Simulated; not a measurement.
# Ca3Co2O6 (R-3c): probes of nuclei, edges and cores, part 2 of 2

Aim: for Ca3Co2O6 (R-3c) in the cell below, make these runs: field gradients and densities at the nuclei; the cell as listed in the source, atoms relaxed.

DFT PBE, scalar-relativistic, plane waves, PAW. The steps go on from the part before.

## 3. The cell as listed in the source

input.yaml reads:

```yaml
crystal:
  lattice:
    - [4.5212982328, 2.6103727518, 3.4696442475]
    - [-4.5212982328, 2.6103727518, 3.4696442475]
    - [0.0, -5.2207455036, 3.4696442475]
  atoms:
    - { symbol: Ca, position: [0.6170129724, 0.25, 0.8829870276] }
    - { symbol: Ca, position: [0.25, 0.8829870276, 0.6170129724] }
    - { symbol: Ca, position: [0.8829870276, 0.6170129724, 0.25] }
    - { symbol: Ca, position: [0.3829870276, 0.75, 0.1170129724] }
    - { symbol: Ca, position: [0.1170129724, 0.3829870276, 0.75] }
    - { symbol: Ca, position: [0.75, 0.1170129724, 0.3829870276] }
    - { symbol: Co, position: [0.0, 0.0, 0.0], spin: 0.39 }
    - { symbol: Co, position: [0.5, 0.5, 0.5], spin: 0.39 }
    - { symbol: Co, position: [0.25, 0.25, 0.25], spin: 2.93 }
    - { symbol: Co, position: [0.75, 0.75, 0.75], spin: 2.93 }
    - { symbol: O, position: [0.7879835273, 0.4590761437, 0.5881521974] }
    - { symbol: O, position: [0.5881521974, 0.7879835273, 0.4590761437] }
    - { symbol: O, position: [0.4590761437, 0.5881521974, 0.7879835273] }
    - { symbol: O, position: [0.0409238563, 0.7120164727, 0.9118478026] }
    - { symbol: O, position: [0.9118478026, 0.0409238563, 0.7120164727] }
    - { symbol: O, position: [0.7120164727, 0.9118478026, 0.0409238563] }
    - { symbol: O, position: [0.2120164727, 0.5409238563, 0.4118478026] }
    - { symbol: O, position: [0.4118478026, 0.2120164727, 0.5409238563] }
    - { symbol: O, position: [0.5409238563, 0.4118478026, 0.2120164727] }
    - { symbol: O, position: [0.9590761437, 0.2879835273, 0.0881521974] }
    - { symbol: O, position: [0.2879835273, 0.0881521974, 0.9590761437] }
    - { symbol: O, position: [0.0881521974, 0.9590761437, 0.2879835273] }
basis:
  ecutwfc: 420
  ecutrho_ratio: 4
kpoints:
  mp_grid: { grid: [4, 4, 4] }
hamiltonian:
  xc: pbe
scf:
  occupations: { method: gaussian, width: 0.05 }
output:
  forces: true
  stress: true
  eigenvalues: true
  populations: true
  efg:
    contact_densities: true
    quadrupole_moments_barn: { O: -0.02558, Ca: -0.0408, Co: 0.42 }
magnetization:
  spin_polarized: true
relax:
  f_tol: 0.01
  max_steps: 40
```

Launch:

```bash
> dft run input.yaml --threads 4 --pin off --max-ram 10240MiB --backend cpu --events-out ev --progress --plain --runs-dir out
```

Output:

```text
[... 1 line left out ...]
Warning: RAYON_NUM_THREADS=4 ignored (pool sized by the plan → 4); use --threads N
[... 10 set-up lines as earlier in the session ...]
Crystal: 22 atoms, lattice volume = 245.698 Å³
Basis set: ecut = 420 eV, 4805 PW (Γ), exchange–correlation on 90×90×90 points (8 copies of the dense FFT grid, shifted against one another)
Bands: 126, of which v1, the nominal top of the filled ones, is band 100 counted from 1 (99 counted from 0)
[... 2 set-up lines as earlier in the session ...]
Magnetic group: BNS 167.103 (UNI 1333), of the structure as read, at distance tolerance 6.3e-5 Å
k-points: 13 of 64
[... 7 set-up lines as earlier in the session ...]
Initial density: superposition of atomic densities (chi_scale 0.1, normalization cell, long waves kept (reshape's long-wave potential 0.01 eV rms))
Starting moments: Σ|m| = 6.64 μB on 4 of 22 sites
[... 2 set-up lines as earlier in the session ...]
SCF iter   1: F=—  HF=-38233.219633 eV  |F-HF|=—  |Δ(HF+E_count)|=         —  Δρ=5.19e-2 (↑5.19e-2 ↓5.19e-2)  dr2=2.17e1  dr2_m=8.02e-1  M=7.989 μB ∫|m|=8.031 μB  β_m=0.30  ethr=3.10e-3  ⟨swp⟩=7.2  Hψ=13902  notcnv=0  defer=169
Mixer restart at iter 1: flushing history
preconditioner: auto → Kerker (q_TF=auto, 2.636 Å⁻¹)  [metal: Δε(μ)=0.005 eV  Ē_g=13.152 eV  σ=0.050 eV  W_gap=0.06  n_scr=80 (ndim 8)  ℏωp=29.6 eV  f_vac=0.000  D(μ)=20.49/eV (n_scr^D=250)]
spin=Collinear: Kerker preconditioning applied to the charge; magnetization (m = ρ↑ − ρ↓) channel mixes plain (no charge-response kernel on spin).
SCF iter   2: F=—  HF=-38230.913756 eV  |F-HF|=—  |Δ(HF+E_count)|=    2.31e0  Δρ=3.29e-2 (↑3.13e-2 ↓3.29e-2)  dr2=8.54e0  dr2_m=5.11e-1  M=8.000 μB ∫|m|=8.065 μB  β_m=0.50  ethr=3.10e-3  ⟨swp⟩=2.8  Hψ=6209  notcnv=0  defer=468
SCF iter   3: F=—  HF=-38230.410131 eV  |F-HF|=—  |Δ(HF+E_count)|=   5.04e-1  Δρ=1.36e-2 (↑1.36e-2 ↓1.20e-2)  dr2=1.70e0  dr2_m=4.88e-2  M=8.000 μB ∫|m|=8.120 μB  β_m=0.56  ethr=3.10e-3  ⟨swp⟩=2.1  Hψ=5756  notcnv=0  defer=468
SCF iter   4: F=—  HF=-38230.517178 eV  |F-HF|=—  |Δ(HF+E_count)|=   1.07e-1  Δρ=7.67e-3 (↑5.81e-3 ↓7.67e-3)  dr2=5.39e-1  dr2_m=2.32e-2  M=8.000 μB ∫|m|=8.175 μB  β_m=0.68  ethr=8.50e-4  ⟨swp⟩=2.2  Hψ=6083  notcnv=0  defer=468
SCF iter   5: F=—  HF=-38230.504857 eV  |F-HF|=—  |Δ(HF+E_count)|=   1.23e-2  Δρ=7.47e-3 (↑4.58e-3 ↓7.47e-3)  dr2=1.67e-1  dr2_m=2.20e-2  M=8.000 μB ∫|m|=8.191 μB  β_m=0.69  ethr=2.69e-4  ⟨swp⟩=2.0  Hψ=4995  notcnv=0  defer=468
SCF iter   6: F=—  HF=-38230.533400 eV  |F-HF|=—  |Δ(HF+E_count)|=         —  Δρ=5.53e-3 (↑1.54e-3 ↓5.53e-3)  dr2=8.07e-2  dr2_m=1.62e-2  M=8.000 μB ∫|m|=8.200 μB  β_m=0.69  ethr=8.36e-5  ⟨swp⟩=2.0  Hψ=6220  notcnv=0  defer=468
Mixer restart at iter 6: flushing history
SCF iter   7: F=—  HF=-38230.544310 eV  |F-HF|=—  |Δ(HF+E_count)|=   1.09e-2  Δρ=2.72e-3 (↑2.72e-3 ↓2.45e-3)  dr2=3.00e-2  dr2_m=1.70e-3  M=8.000 μB ∫|m|=8.209 μB  β_m=0.66  ethr=4.03e-5  ⟨swp⟩=2.0  Hψ=6058  notcnv=0  defer=468
SCF iter   8: F=—  HF=-38230.541000 eV  |F-HF|=—  |Δ(HF+E_count)|=   3.31e-3  Δρ=1.59e-3 (↑8.41e-4 ↓1.59e-3)  dr2=1.15e-2  dr2_m=1.27e-3  M=8.000 μB ∫|m|=8.208 μB  β_m=0.70  ethr=1.50e-5  ⟨swp⟩=2.0  Hψ=6369  notcnv=0  defer=468
SCF iter   9: F=—  HF=-38230.540421 eV  |F-HF|=—  |Δ(HF+E_count)|=   5.78e-4  Δρ=4.09e-4 (↑3.05e-4 ↓4.09e-4)  dr2=1.59e-3  dr2_m=3.03e-5  M=8.000 μB ∫|m|=8.210 μB  β_m=0.85  ethr=5.77e-6  ⟨swp⟩=2.0  Hψ=4333  notcnv=0  defer=468
SCF iter  10: F=—  HF=-38230.540913 eV  |F-HF|=—  |Δ(HF+E_count)|=   4.91e-4  Δρ=2.43e-4 (↑1.99e-4 ↓2.43e-4)  dr2=6.69e-4  dr2_m=1.28e-5  M=8.000 μB ∫|m|=8.211 μB  β_m=0.93  ethr=7.97e-7  ⟨swp⟩=2.7  Hψ=5182  notcnv=0  defer=468
SCF iter  11: F=—  HF=-38230.541291 eV  |F-HF|=—  |Δ(HF+E_count)|=   3.78e-4  Δρ=6.33e-4 (↑2.85e-4 ↓6.33e-4)  dr2=1.51e-3  dr2_m=7.58e-5  M=8.000 μB ∫|m|=8.210 μB  β_m=0.68  ethr=3.34e-7  ⟨swp⟩=2.0  Hψ=5872  notcnv=0  defer=468  recentre
SCF iter  12: F=—  HF=-38230.541131 eV  |F-HF|=—  |Δ(HF+E_count)|=   1.60e-4  Δρ=2.37e-4 (↑6.38e-5 ↓2.37e-4)  dr2=1.23e-4  dr2_m=2.16e-5  M=8.000 μB ∫|m|=8.211 μB  β_m=0.84  ethr=3.34e-7  ⟨swp⟩=2.0  Hψ=5952  notcnv=0  defer=468
SCF iter  13: F=—  HF=-38230.541142 eV  |F-HF|=—  |Δ(HF+E_count)|=   1.11e-5  Δρ=4.08e-5 (↑2.71e-5 ↓4.08e-5)  dr2=8.03e-6  dr2_m=3.97e-7  M=8.000 μB ∫|m|=8.210 μB  β_m=0.86  ethr=6.16e-8  ⟨swp⟩=2.0  Hψ=5132  notcnv=0  defer=468
SCF iter  14: F=—  HF=-38230.541144 eV  |F-HF|=—  |Δ(HF+E_count)|=   2.12e-6  Δρ=3.73e-5 (↑1.68e-5 ↓3.73e-5)  dr2=5.08e-6  dr2_m=3.33e-7  M=8.000 μB ∫|m|=8.210 μB  β_m=0.93  ethr=4.01e-9  ⟨swp⟩=2.7  Hψ=5472  notcnv=0  defer=468
SCF iter  15: F=—  HF=-38230.541144 eV  |F-HF|=—  |Δ(HF+E_count)|=   1.89e-8  Δρ=8.53e-6 (↑3.01e-6 ↓8.53e-6)  dr2=2.11e-7  dr2_m=3.10e-8  M=8.000 μB ∫|m|=8.210 μB  β_m=0.92  ethr=2.54e-9  ⟨swp⟩=2.0  Hψ=4995  notcnv=0  defer=468
SCF iter  16: F=-38230.541144 eV  HF=-38230.541144 eV  |F-HF|=1.59e-7  |Δ(HF+E_count)|=   4.81e-8  Δρ=7.46e-6 (↑3.93e-6 ↓7.46e-6)  dr2=2.07e-7  dr2_m=1.86e-8  M=8.000 μB ∫|m|=8.210 μB  ethr=1.05e-10  ⟨swp⟩=10.7  Hψ=16413  notcnv=0
SCF 1 converged in 16 iterations: F = -38230.541144 eV  dr2 = 2.07e-7
relax step   1: F+E_penalty+E_count = -38230.54114399 eV  Δ(F+E_penalty+E_count) = +0.000e0 eV  max|allowed force component| = 1.402e-1 eV/Å  Δτ_max = 0.0000 Å  (16 SCF iters, dr2 threshold 2.50e-6 eV, accepted)
[... 16 lines left out ...]
relax step   2: F+E_penalty+E_count = -38230.54663496 eV  Δ(F+E_penalty+E_count) = -5.491e-3 eV  max|allowed force component| = 5.298e-2 eV/Å  Δτ_max = 0.0046 Å  (9 SCF iters, dr2 threshold 1.23e-6 eV, accepted)
[... 21 lines left out ...]
relax step   4: F+E_penalty+E_count = -38230.54768925 eV  Δ(F+E_penalty+E_count) = -1.076e-7 eV  max|allowed force component| = 1.433e-3 eV/Å  Δτ_max = 0.0000 Å  (2 SCF iters, accepted)
SCF converged after 2 iterations
Magnetization: 8.0000 μB (104.0000 up, 96.0000 down)
Absolute magnetization: 8.2106 μB (∫|ρ↑−ρ↓|, with the PAW one-centre terms)
Spin contamination: 0.0335 ħ² per cell (⟨S²⟩ above its minimum at these occupations)
Per-site moments (μB) at R_I (Å): [(0.004070082319872885, 0.9641555838109996), (0.0040700823198730925, 0.9641555838109996), (0.004070082319872711, 0.964155583811), (0.004070082319872769, 0.9641555838109991), (0.0040700823198729676, 0.9641555838109994), (0.004070082319873113, 0.9641555838109996), (0.34833816646530763, 0.7850842175311628), (0.3483381664653075, 0.7850842175311628), (2.661795211168888, 0.8585547450354771), (2.6617952111688896, 0.8585547450354769), (0.12779611970442542, 0.7850842175311636), (0.12779611970442545, 0.7850842175311636), (0.12779611970442584, 0.7850842175311635), (0.12779611970442553, 0.7850842175311631), (0.12779611970442584, 0.7850842175311633), (0.12779611970442567, 0.7850842175311636), (0.1277961197044256, 0.7850842175311629), (0.1277961197044255, 0.7850842175311628), (0.12779611970442603, 0.7850842175311629), (0.12779611970442586, 0.7850842175311628), (0.1277961197044256, 0.7850842175311635), (0.1277961197044259, 0.7850842175311632)]
Free energy (F): -38230.547689 eV
Harris-Foulkes:  -38230.547689 eV  (|F-HF|=2.73e-8)
Internal energy: -38230.524478 eV  (E = F + TS)
E sigma→0 (E₀):  -38230.536084 eV
Entropy (-TS):   -0.023211 eV (-1.055 meV/atom)
Fermi energy:    11.007836 eV
--- Per-component energies (eV) ---
  E_band       = -1920.784162
  E_kinetic    = 5577.144175
  E_local      = -23505.310156  (includes V_loc(G=0)·N_el)
  E_nonlocal   = 2776.491165
  E_hartree    = 9478.707983
  E_xc         = -2351.989391
  E_vxc        = -2987.635670  (∫ρ·V_xc dr)
  E_paw        = -13093.026640  (= ΣΔE_a)
  E_vpaw       = -2738.915478  (= ΣTr[D̂ρ^β])
  E_aug_tail   = 0.028883  (compensation charges beyond the density's cutoff)
  E_ewald      = -17112.570498
  E_smearing   = -0.023211  (= −TS)
  E_closure    = -0.000000  (closes the sum)
  Σ components = -38230.547689   (vs F -38230.547689, Δ=0.00e0)
--- Forces (eV/Å), atoms counted from 1 ---
  atom   1  Ca     0.00071649     0.00124100     0.00000000
  atom   2  Ca     0.00071649    -0.00124100    -0.00000000
  atom   3  Ca    -0.00143299     0.00000000     0.00000000
  atom   4  Ca    -0.00071649    -0.00124100    -0.00000000
  atom   5  Ca     0.00143299     0.00000000     0.00000000
  atom   6  Ca    -0.00071649     0.00124100     0.00000000
  atom   7  Co     0.00000000    -0.00000000    -0.00000000
  atom   8  Co     0.00000000     0.00000000     0.00000000
  atom   9  Co     0.00000000     0.00000000     0.00000000
  atom  10  Co    -0.00000000     0.00000000     0.00000000
  atom  11  O     -0.00075541    -0.00058044     0.00076615
  atom  12  O      0.00088038    -0.00036399     0.00076615
  atom  13  O     -0.00012497     0.00094442     0.00076615
  atom  14  O     -0.00075541     0.00058044    -0.00076615
  atom  15  O     -0.00012497    -0.00094442    -0.00076615
  atom  16  O      0.00088038     0.00036399    -0.00076615
  atom  17  O      0.00075541     0.00058044    -0.00076615
  atom  18  O     -0.00088038     0.00036399    -0.00076615
  atom  19  O      0.00012497    -0.00094442    -0.00076615
  atom  20  O      0.00075541    -0.00058044     0.00076615
  atom  21  O     -0.00088038    -0.00036399     0.00076615
  atom  22  O      0.00012497     0.00094442     0.00076615
  max |Σ_I F_I| component: 4.88e-18 eV/Å
--- Stress (GPa, compression-positive) ---
        3.129760       0.000000      -0.000000
       -0.000000       3.129760      -0.000000
       -0.000000      -0.000000       2.614682
  P = ⅓ Tr σ = 2.9581 GPa (29.581 kbar)
--- PAW observables at the nuclei: V_zz in 10²¹ V/m², potentials from the cell's mean, atoms counted from 1 ---
  atom   1  Ca V_zz =    +1.602594   η = 0.5651   by run symmetry: allowed   C_q = -1.5810 MHz
            electrostatic potential = -2218.694187 V   contact ρ = 41253.115147 e/Å³   contact ρ_s (e/Å³): all electrons +0.089604, valence +0.095090
  atom   2  Ca V_zz =    +1.602594   η = 0.5651   by run symmetry: allowed   C_q = -1.5810 MHz
            electrostatic potential = -2218.694187 V   contact ρ = 41253.115147 e/Å³   contact ρ_s (e/Å³): all electrons +0.089604, valence +0.095090
  atom   3  Ca V_zz =    +1.602594   η = 0.5651   by run symmetry: allowed   C_q = -1.5810 MHz
            electrostatic potential = -2218.694187 V   contact ρ = 41253.115147 e/Å³   contact ρ_s (e/Å³): all electrons +0.089604, valence +0.095090
  atom   4  Ca V_zz =    +1.602594   η = 0.5651   by run symmetry: allowed   C_q = -1.5810 MHz
            electrostatic potential = -2218.694187 V   contact ρ = 41253.115147 e/Å³   contact ρ_s (e/Å³): all electrons +0.089604, valence +0.095090
  atom   5  Ca V_zz =    +1.602594   η = 0.5651   by run symmetry: allowed   C_q = -1.5810 MHz
            electrostatic potential = -2218.694187 V   contact ρ = 41253.115147 e/Å³   contact ρ_s (e/Å³): all electrons +0.089604, valence +0.095090
  atom   6  Ca V_zz =    +1.602594   η = 0.5651   by run symmetry: allowed   C_q = -1.5810 MHz
            electrostatic potential = -2218.694187 V   contact ρ = 41253.115147 e/Å³   contact ρ_s (e/Å³): all electrons +0.089604, valence +0.095090
  atom   7  Co V_zz =    +3.630767   η = 0.0000   by run symmetry: allowed   C_q = +36.8725 MHz
            electrostatic potential = -3384.693692 V   contact ρ = 114690.541438 e/Å³   contact ρ_s (e/Å³): all electrons -0.434866, valence +0.492286
  atom   8  Co V_zz =    +3.630767   η = 0.0000   by run symmetry: allowed   C_q = +36.8725 MHz
            electrostatic potential = -3384.693692 V   contact ρ = 114690.541438 e/Å³   contact ρ_s (e/Å³): all electrons -0.434866, valence +0.492286
  atom   9  Co V_zz =    -3.996569   η = 0.0000   by run symmetry: allowed   C_q = -40.5874 MHz
            electrostatic potential = -3384.434083 V   contact ρ = 114679.983502 e/Å³   contact ρ_s (e/Å³): all electrons -3.297134, valence +3.766828
  atom  10  Co V_zz =    -3.996569   η = 0.0000   by run symmetry: allowed   C_q = -40.5874 MHz
            electrostatic potential = -3384.434083 V   contact ρ = 114679.983502 e/Å³   contact ρ_s (e/Å³): all electrons -3.297134, valence +3.766828
  atom  11  O  V_zz =    +5.276698   η = 0.9710   by run symmetry: allowed   C_q = -3.2638 MHz
            electrostatic potential = -625.665029 V   contact ρ = 2157.512962 e/Å³   contact ρ_s (e/Å³): all electrons +0.445564, valence +0.642957
  atom  12  O  V_zz =    +5.276698   η = 0.9710   by run symmetry: allowed   C_q = -3.2638 MHz
            electrostatic potential = -625.665029 V   contact ρ = 2157.512962 e/Å³   contact ρ_s (e/Å³): all electrons +0.445564, valence +0.642957
  atom  13  O  V_zz =    +5.276698   η = 0.9710   by run symmetry: allowed   C_q = -3.2638 MHz
            electrostatic potential = -625.665029 V   contact ρ = 2157.512962 e/Å³   contact ρ_s (e/Å³): all electrons +0.445564, valence +0.642957
  atom  14  O  V_zz =    +5.276698   η = 0.9710   by run symmetry: allowed   C_q = -3.2638 MHz
            electrostatic potential = -625.665029 V   contact ρ = 2157.512962 e/Å³   contact ρ_s (e/Å³): all electrons +0.445564, valence +0.642957
  atom  15  O  V_zz =    +5.276698   η = 0.9710   by run symmetry: allowed   C_q = -3.2638 MHz
            electrostatic potential = -625.665029 V   contact ρ = 2157.512962 e/Å³   contact ρ_s (e/Å³): all electrons +0.445564, valence +0.642957
  atom  16  O  V_zz =    +5.276698   η = 0.9710   by run symmetry: allowed   C_q = -3.2638 MHz
            electrostatic potential = -625.665029 V   contact ρ = 2157.512962 e/Å³   contact ρ_s (e/Å³): all electrons +0.445564, valence +0.642957
  atom  17  O  V_zz =    +5.276698   η = 0.9710   by run symmetry: allowed   C_q = -3.2638 MHz
            electrostatic potential = -625.665029 V   contact ρ = 2157.512962 e/Å³   contact ρ_s (e/Å³): all electrons +0.445564, valence +0.642957
  atom  18  O  V_zz =    +5.276698   η = 0.9710   by run symmetry: allowed   C_q = -3.2638 MHz
            electrostatic potential = -625.665029 V   contact ρ = 2157.512962 e/Å³   contact ρ_s (e/Å³): all electrons +0.445564, valence +0.642957
  atom  19  O  V_zz =    +5.276698   η = 0.9710   by run symmetry: allowed   C_q = -3.2638 MHz
            electrostatic potential = -625.665029 V   contact ρ = 2157.512962 e/Å³   contact ρ_s (e/Å³): all electrons +0.445564, valence +0.642957
  atom  20  O  V_zz =    +5.276698   η = 0.9710   by run symmetry: allowed   C_q = -3.2638 MHz
            electrostatic potential = -625.665029 V   contact ρ = 2157.512962 e/Å³   contact ρ_s (e/Å³): all electrons +0.445564, valence +0.642957
  atom  21  O  V_zz =    +5.276698   η = 0.9710   by run symmetry: allowed   C_q = -3.2638 MHz
            electrostatic potential = -625.665029 V   contact ρ = 2157.512962 e/Å³   contact ρ_s (e/Å³): all electrons +0.445564, valence +0.642957
  atom  22  O  V_zz =    +5.276698   η = 0.9710   by run symmetry: allowed   C_q = -3.2638 MHz
            electrostatic potential = -625.665029 V   contact ρ = 2157.512962 e/Å³   contact ρ_s (e/Å³): all electrons +0.445564, valence +0.642957
--- Band table (eV; the first three rows and the last of 26) ---
[... 4 lines left out ...]
--- Relaxed structure (4 steps of the walk, 4 accepted, 0 SCFs on fresh bases) ---
  F+E_penalty+E_count = -38230.54768925 eV   max|allowed force component| = 1.433e-3 eV/Å
  atoms:
    - { symbol: Ca, position: [0.6179415365410563, 0.25, 0.8820584634589438] }
    - { symbol: Ca, position: [0.25, 0.8820584634589438, 0.6179415365410563] }
    - { symbol: Ca, position: [0.8820584634589438, 0.6179415365410563, 0.25] }
    - { symbol: Ca, position: [0.3820584634589437, 0.75, 0.11794153654105632] }
    - { symbol: Ca, position: [0.11794153654105632, 0.3820584634589437, 0.75] }
    - { symbol: Ca, position: [0.75, 0.11794153654105632, 0.3820584634589437] }
    - { symbol: Co, position: [1.791656469510488e-21, -1.5648260790919216e-20, 8.175109226726483e-21] }
    - { symbol: Co, position: [0.5, 0.5, 0.5] }
    - { symbol: Co, position: [0.25, 0.25, 0.25] }
    - { symbol: Co, position: [0.7500000000000001, 0.7500000000000001, 0.7500000000000001] }
    - { symbol: O, position: [0.788993897921515, 0.45865098942403826, 0.5880534860121599] }
    - { symbol: O, position: [0.5880534860121599, 0.788993897921515, 0.45865098942403826] }
    - { symbol: O, position: [0.4586509894240382, 0.5880534860121599, 0.788993897921515] }
    - { symbol: O, position: [0.04134901057596185, 0.7110061020784852, 0.91194651398784] }
    - { symbol: O, position: [0.9119465139878401, 0.04134901057596185, 0.7110061020784851] }
    - { symbol: O, position: [0.711006102078485, 0.91194651398784, 0.041349010575961964] }
    - { symbol: O, position: [0.21100610207848527, 0.541349010575962, 0.4119465139878403] }
    - { symbol: O, position: [0.4119465139878403, 0.2110061020784853, 0.541349010575962] }
    - { symbol: O, position: [0.541349010575962, 0.4119465139878403, 0.2110061020784853] }
    - { symbol: O, position: [0.9586509894240383, 0.2889938979215147, 0.08805348601215984] }
    - { symbol: O, position: [0.28899389792151486, 0.08805348601215984, 0.958650989424038] }
    - { symbol: O, position: [0.08805348601215979, 0.958650989424038, 0.2889938979215148] }
--- Löwdin populations: 22 sites ---
  site symbol       q [e]    m [muB]
     0     Ca      8.3213     0.0002
     1     Ca      8.3213     0.0002
     2     Ca      8.3213     0.0002
     3     Ca      8.3213     0.0002
     4     Ca      8.3213     0.0002
     5     Ca      8.3213     0.0002
     6     Co     15.9231     0.3449
     7     Co     15.9231     0.3449
     8     Co     15.7884     2.6687
     9     Co     15.7884     2.6687
    10      O      7.0350     0.1653
    11      O      7.0350     0.1653
    12      O      7.0350     0.1653
    13      O      7.0350     0.1653
    14      O      7.0350     0.1653
    15      O      7.0350     0.1653
    16      O      7.0350     0.1653
    17      O      7.0350     0.1653
    18      O      7.0350     0.1653
    19      O      7.0350     0.1653
    20      O      7.0350     0.1653
    21      O      7.0350     0.1653
  spilling = 0.011143 (of n_electrons = 200.000000)
```

It took 57 s on 4 threads of AMD EPYC 9R14 (Zen 4), shared host; peak memory 1.4 GiB.

The steps of the relaxation:

| step | energy from step 1 (meV/atom) | largest force component (eV/Å) |
| --- | --- | --- |
| 1 | 0.0 | 0.140 |
| 2 | -0.2 | 0.053 |
| 3 | -0.3 | 0.001 |
| 4 | -0.3 | 0.001 |

Step 1 is the start. The run keeps the 12 symmetry operations that it found, so it can't reach a distortion that breaks them.

Read off: volume 11.168 Å³/atom, pressure 2.96 GPa, no gap, moments in the atoms' spheres Co 0.35, 2.66; O 0.13 μB.

| site | Vzz (10²¹ V/m²) | η | isotope | CQ (MHz) |
| --- | --- | --- | --- | --- |
| Ca1 | 1.603 | 0.57 | 43Ca | -1.58 |
| Ca2 | 1.603 | 0.57 | 43Ca | -1.58 |
| Ca3 | 1.603 | 0.57 | 43Ca | -1.58 |
| Ca4 | 1.603 | 0.57 | 43Ca | -1.58 |
| Ca5 | 1.603 | 0.57 | 43Ca | -1.58 |
| Ca6 | 1.603 | 0.57 | 43Ca | -1.58 |
| Co7 | 3.631 | 0.00 | 59Co | 36.87 |
| Co8 | 3.631 | 0.00 | 59Co | 36.87 |
| Co9 | -3.997 | 0.00 | 59Co | -40.59 |
| Co10 | -3.997 | 0.00 | 59Co | -40.59 |
| O11 | 5.277 | 0.97 | 17O | -3.26 |
| O12 | 5.277 | 0.97 | 17O | -3.26 |
| O13 | 5.277 | 0.97 | 17O | -3.26 |
| O14 | 5.277 | 0.97 | 17O | -3.26 |
| O15 | 5.277 | 0.97 | 17O | -3.26 |
| O16 | 5.277 | 0.97 | 17O | -3.26 |
| O17 | 5.277 | 0.97 | 17O | -3.26 |
| O18 | 5.277 | 0.97 | 17O | -3.26 |
| O19 | 5.277 | 0.97 | 17O | -3.26 |
| O20 | 5.277 | 0.97 | 17O | -3.26 |
| O21 | 5.277 | 0.97 | 17O | -3.26 |
| O22 | 5.277 | 0.97 | 17O | -3.26 |

## 4. Results

The summary covers parts 1 to 2.

| quantity | value |
| --- | --- |
| largest field gradient | 5.25 × 10²¹ V/m² at O11 |
| largest field gradient (listed cell) | 5.28 × 10²¹ V/m² at O11 |
| pressure at the listed cell | 3.0 GPa |

**Reading.** At the listed cell this level shows 3.0 GPa: it wants a larger volume, 11.41 against 11.17 Å³/atom.
